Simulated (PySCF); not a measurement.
# CH5BClNSi (SMILES Cl[SiH2]B1CN1): SVWN5/def2-SVP

What is the vertical ionisation energy of CH5BClNSi at SVWN5/def2-SVP? Input form: a Python script.

The results are computed with PySCF 2.14.0.

## (1) The system as given

CH5BClNSi has 10 atoms, charge 0, and is taken as a singlet. SMILES: `Cl[SiH2]B1CN1`. The shape is that of a PBE0-D4/def2-TZVP optimisation. This is one conformer, not always the lowest.

Bond lengths: Cl1–Si2 2.066 Å, Si2–B3 1.984 Å, B3–C4 1.572 Å, B3–N5 1.343 Å, C4–N5 1.458 Å, Si2–H6 1.485 Å, Si2–H7 1.484 Å, C4–H8 1.089 Å, C4–H9 1.089 Å, N5–H10 1.003 Å. Some angles: Cl1–Si2–B3 108.7°, Si2–B3–C4 154.0°, Si2–B3–N5 146.6°, C4–B3–N5 59.4°, B3–C4–N5 52.5°, B3–N5–C4 68.1°, Cl1–Si2–H6 107.7°, Cl1–Si2–H7 107.1°, B3–Si2–H6 110.8°, B3–Si2–H7 113.6°.

## (2) The energy at SVWN5/def2-SVP

input.py reads:

```python
from pyscf import gto, dft

molecule = gto.Mole()
molecule.atom = '''
Cl    -4.500950     3.059845    -2.022007
Si    -1.018940     3.224062    -0.265507
B      0.338828    -0.258704     0.033637
C      0.156469    -3.146205     0.704868
N      2.344961    -1.783146    -0.267585
H     -1.394618     4.369992     2.268994
H      0.597531     4.931807    -1.795240
H     -0.754001    -4.471659    -0.578067
H      0.258137    -3.796460     2.654120
H      4.129807    -2.225908    -0.727356
'''
molecule.unit = 'bohr'
molecule.spin = 0
molecule.verbose = 4
molecule.max_memory = 1860
molecule.basis = 'def2-svp'
molecule.build()

mf = dft.RKS(molecule, xc='svwn')
mf.grids.level = 8
mf.conv_tol = 1e-10
mf.kernel()
if not mf.converged:
    mf = mf.newton().run(mf.mo_coeff, mf.mo_occ)

energy = mf.e_tot
print(f'total energy: {energy:.8f} hartree')
```

The run is started by

```sh
$ OMP_NUM_THREADS=1 python input.py
```

Output:

```text
PySCF version 2.14.0

[INPUT] num. atoms = 10
[INPUT] num. electrons = 54
[INPUT] charge = 0
[INPUT] spin (= nelec alpha-beta = 2S) = 0
[INPUT] symmetry False subgroup None
[INPUT] Mole.unit = bohr
[INPUT] Symbol           X                Y                Z      unit          X                Y                Z       unit  Magmom
[INPUT]  1 Cl    -2.381800167490   1.619200242948  -1.070000024721 AA   -4.500950000000   3.059845000000  -2.022007000000 Bohr   0.0
[INPUT]  2 Si    -0.539199827295   1.706100136993  -0.140500253740 AA   -1.018940000000   3.224062000000  -0.265507000000 Bohr   0.0
[INPUT]  3 B      0.179300056022  -0.136900261174   0.017799933844 AA    0.338828000000  -0.258704000000   0.033637000000 Bohr   0.0
[INPUT]  4 C      0.082799829015  -1.664899986883   0.373000082307 AA    0.156469000000  -3.146205000000   0.704868000000 Bohr   0.0
[INPUT]  5 N      1.240899921696  -0.943600226943  -0.141599883984 AA    2.344961000000  -1.783146000000  -0.267585000000 Bohr   0.0
[INPUT]  6 H     -0.738000063539   2.312500178303   1.200699916514 AA   -1.394618000000   4.369992000000   2.268994000000 Bohr   0.0
[INPUT]  7 H      0.316199788018   2.609799873056  -0.950000096132 AA    0.597531000000   4.931807000000  -1.795240000000 Bohr   0.0
[INPUT]  8 H     -0.399000146211  -2.366300037805  -0.305899882785 AA   -0.754001000000  -4.471659000000  -0.578067000000 Bohr   0.0
[INPUT]  9 H      0.136600217695  -2.009000114169   1.404499819047 AA    0.258137000000  -3.796460000000   2.654120000000 Bohr   0.0
[INPUT] 10 H      2.185399749898  -1.177899787205  -0.384900219426 AA    4.129807000000  -2.225908000000  -0.727356000000 Bohr   0.0

nuclear repulsion = 239.455011163791
number of shells = 49
number of NR pGTOs = 179
number of NR cGTOs = 103
basis = def2-svp
ecp = {}

******** <class 'pyscf.dft.rks.RKS'> ********
method = RKS
initial guess = minao
damping factor = 0
level_shift factor = 0
DIIS = <class 'pyscf.scf.diis.CDIIS'>
diis_start_cycle = 1
diis_space = 8
diis_damp = 0
SCF conv_tol = 1e-10
SCF conv_tol_grad = None
SCF max_cycles = 50
direct_scf = True
direct_scf_tol = 1e-13
XC library pyscf.dft.libxc version 7.0.0
    S. Lehtola, C. Steigemann, M. J.T. Oliveira, and M. A.L. Marques.,  SoftwareX 7, 1–5 (2018)
XC functionals = svwn
    P. A. M. Dirac.,  Math. Proc. Cambridge Philos. Soc. 26, 376 (1930)
    F. Bloch.,  Z. Phys. 57, 545 (1929)
    S. H. Vosko, L. Wilk, and M. Nusair.,  Can. J. Phys. 58, 1200 (1980)
radial grids:
    Treutler-Ahlrichs [JCP 102, 346 (1995); DOI:10.1063/1.469408] (M4) radial grids

becke partition: Becke, JCP 88, 2547 (1988); DOI:10.1063/1.454033
pruning grids: <function nwchem_prune>
grids dens level: 8
symmetrized grids: False
atomic radii adjust function: <function treutler_atomic_radii_adjust>
small_rho_cutoff = 0
Set gradient conv threshold to 1e-05
Initial guess from minao.
tot grids = 822408
init E= -866.724683871493
  HOMO = -0.31722442232228  LUMO = -0.123281294310789  gap/eV = 5.27746
cycle= 1 E= -866.296586789968  delta_E= 0.428  |g|= 0.457  |ddm|= 3.37
  HOMO = -0.17230596626683  LUMO = -0.0391610882463  gap/eV = 3.62306
cycle= 2 E= -866.203870260905  delta_E= 0.0927  |g|= 0.75  |ddm|= 1.39
  HOMO = -0.236306563875885  LUMO = -0.0639817678936985  gap/eV = 4.68920
cycle= 3 E= -866.347221876014  delta_E= -0.143  |g|= 0.167  |ddm|= 0.941
  HOMO = -0.245094510360208  LUMO = -0.0717943406271013  gap/eV = 4.71574
cycle= 4 E= -866.354072770354  delta_E= -0.00685  |g|= 0.0636  |ddm|= 0.201
  HOMO = -0.244115124184318  LUMO = -0.0723744093364709  gap/eV = 4.67330
cycle= 5 E= -866.354974047061  delta_E= -0.000901  |g|= 0.0173  |ddm|= 0.065
  HOMO = -0.244000485870664  LUMO = -0.0711157215350529  gap/eV = 4.70443
cycle= 6 E= -866.355045677173  delta_E= -7.16e-05  |g|= 0.00519  |ddm|= 0.0214
  HOMO = -0.244210465158981  LUMO = -0.0715447676008489  gap/eV = 4.69847
cycle= 7 E= -866.355053942734  delta_E= -8.27e-06  |g|= 0.00083  |ddm|= 0.00755
  HOMO = -0.244200331045857  LUMO = -0.0715118756810993  gap/eV = 4.69909
cycle= 8 E= -866.355054140953  delta_E= -1.98e-07  |g|= 0.000169  |ddm|= 0.00122
  HOMO = -0.244203727549835  LUMO = -0.071515741970952  gap/eV = 4.69908
cycle= 9 E= -866.355054149074  delta_E= -8.12e-09  |g|= 5.47e-05  |ddm|= 0.000319
  HOMO = -0.244202668283732  LUMO = -0.0715141340987047  gap/eV = 4.69909
cycle= 10 E= -866.355054150005  delta_E= -9.31e-10  |g|= 1.42e-05  |ddm|= 0.000111
  HOMO = -0.244204252954691  LUMO = -0.0715156902369856  gap/eV = 4.69910
cycle= 11 E= -866.355054150049  delta_E= -4.41e-11  |g|= 5.41e-06  |ddm|= 2.69e-05
  HOMO = -0.244203026596868  LUMO = -0.0715145980449505  gap/eV = 4.69909
Extra cycle  E= -866.355054150051  delta_E= -1.36e-12  |g|= 7.46e-06  |ddm|= 1.66e-05
converged SCF energy = -866.355054150051
total energy: -866.35505415 hartree
```

Run time: 40 s. Hardware: 1 thread of Arm Neoverse V2, shared host; peak memory 0.39 GiB.

## (3) The doublet cation at the same level

calc.py reads:

```python
from pyscf import gto, dft

mol = gto.Mole()
mol.atom = '''
Cl    -2.381800     1.619200    -1.070000
Si    -0.539200     1.706100    -0.140500
B      0.179300    -0.136900     0.017800
C      0.082800    -1.664900     0.373000
N      1.240900    -0.943600    -0.141600
H     -0.738000     2.312500     1.200700
H      0.316200     2.609800    -0.950000
H     -0.399000    -2.366300    -0.305900
H      0.136600    -2.009000     1.404500
H      2.185400    -1.177900    -0.384900
'''
mol.spin = 1
mol.basis = 'def2-svp'
mol.max_memory = 1860
mol.verbose = 3
mol.charge = 1
mol.build()

mf = dft.UKS(mol, xc='svwn')
mf.grids.level = 8
mf.conv_tol = 1e-10
mf.kernel()
if not mf.converged:
    mf = mf.newton().run(mf.mo_coeff, mf.mo_occ)

energy = mf.e_tot
print('E = %.10f Eh' % energy)
```

The run is started by

```sh
$ OMP_NUM_THREADS=1 python calc.py
```

Output:

```text
WARN: HOMO -0.453815956462382 >= LUMO -0.453262586995729

WARN: HOMO -0.4551679260067 >= LUMO -0.454403674144852

WARN: HOMO -0.455314694354583 >= LUMO -0.454420662882325

WARN: HOMO -0.455803299290955 >= LUMO -0.455233443661496

WARN: HOMO -0.455917896042435 >= LUMO -0.45519038469286

WARN: HOMO -0.455802903130723 >= LUMO -0.455409690068884

WARN: HOMO -0.45591656024536 >= LUMO -0.455440834580328

WARN: HOMO -0.455950399784299 >= LUMO -0.455514427370289

WARN: HOMO -0.455962645714051 >= LUMO -0.455474297264127

WARN: HOMO -0.455935473423051 >= LUMO -0.45545355077172

WARN: HOMO -0.45595271682196 >= LUMO -0.455487464291305

WARN: HOMO -0.455910290565663 >= LUMO -0.455506719882732

WARN: HOMO -0.455903351285426 >= LUMO -0.455526073295201

WARN: HOMO -0.455898683131923 >= LUMO -0.455533168878172

WARN: HOMO -0.455900229342429 >= LUMO -0.455531717099473

WARN: HOMO -0.455902335975281 >= LUMO -0.455536926174429

WARN: HOMO -0.455906388887315 >= LUMO -0.455539638017208

WARN: HOMO -0.455906337598233 >= LUMO -0.455539672977193

WARN: HOMO -0.45590595297645 >= LUMO -0.455539661516129

WARN: HOMO -0.455906509297279 >= LUMO -0.455539870762345

WARN: HOMO -0.455906487812879 >= LUMO -0.455539806585273

WARN: HOMO -0.455906529183276 >= LUMO -0.455539727318185

SCF not converged.
SCF energy = -866.004810569637 after 50 cycles  <S^2> = 0.75129407  2S+1 = 2.0012937

WARN: HOMO -0.455896183436485 >= LUMO -0.455536591857778

converged SCF energy = -866.004810605411  <S^2> = 0.75129401  2S+1 = 2.0012936
E = -866.0048106054 Eh
```

Run time: 3.7 min. Hardware: 1 thread of Arm Neoverse V2, shared host; peak memory 0.45 GiB.

## (4) Results

Level: SVWN5/def2-SVP.

```
                                          quantity          value
                   singlet CH5BClNSi: total energy  -866.35505 Eh
                  singlet CH5BClNSi: dipole moment         3.04 D
                    singlet CH5BClNSi: HOMO energy       -6.65 eV
                    singlet CH5BClNSi: LUMO energy       -1.95 eV
                  singlet CH5BClNSi: HOMO–LUMO gap        4.70 eV
                      doublet cation: total energy  -866.00481 Eh
doublet cation: HOMO energy (highest over α and β)      -12.41 eV
 doublet cation: LUMO energy (lowest over α and β)      -12.40 eV
                              doublet cation: ⟨S²⟩          0.751
vertical ionisation energy (to the doublet cation)       9.531 eV
```

**Reading.** Removing an electron at fixed nuclei costs 9.53 eV (920 kJ/mol). −ε(HOMO) before ionisation, 6.65 eV, is 2.89 eV below this ionisation energy. Mulliken charges (singlet CH5BClNSi) run from -0.21 on Cl1 to +0.21 on Si2. Mulliken charges (doublet cation) run from -0.08 on B3 to +0.26 on Si2.
